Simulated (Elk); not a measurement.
AlN under changes of volume

One of the cells (10.417 Å³/atom); the others are scaled copies at fixed shape and fractional positions:

```
Al N
1.0
     0.00000    2.18399    2.18399
     2.18399    0.00000    2.18399
     2.18399    2.18399    0.00000
Al N
1 1
Direct
  0.00000 0.00000 0.00000
  0.25000 0.25000 0.25000
```

Measurements of this composition are mostly on another form, of space group No. 186.

| Quantity | Value |
| --- | --- |
| Program | Elk 11.2.3 (patched build) |
| Functional | LDA |
| Potentials or basis | APW+lo converged |
| rgkmax | 10 |
| k mesh | 10 × 10 × 10 |
| Occupations | fermi-dirac, width 0.05 eV |
| Spin | no spin polarisation |

```csv
volume (Å³/atom),energy over the lowest point (meV/atom),gap on the mesh (eV)
9.792,?,?
10.001,3.77,3.25
10.209,0.00,3.24
10.417,1.89,3.24
10.626,8.89,3.23
10.834,20.53,3.22
11.042,36.36,3.21
```

What does the run at 9.792 Å³/atom give?

Energy over the lowest point 13.79 meV/atom; gap on the mesh 3.26 eV.

Worked out: A Birch-Murnaghan fit of order 3 (a polynomial in V^(-2/3)) to the other rows has its minimum at 10.24 Å³/atom with B0 = V·E''(V) = 210 GPa and B' = 3.8. It gives 13.80 meV/atom at 9.792 Å³/atom, against the run's 13.79. 

Energies are extrapolated to zero smearing.

Caveats: some core charge leaks from the spheres.

A mesh can miss the band edges.

Run times: 7 timed runs behind this (LDA equation of state; inputs of 2 atoms) took 68 to 85 s of wall time each (median 76 s), on 4 threads of Intel Xeon Platinum 8488C (Sapphire Rapids). Launch command: `OMP_NUM_THREADS=4 elk`. The hosts were shared with other jobs.
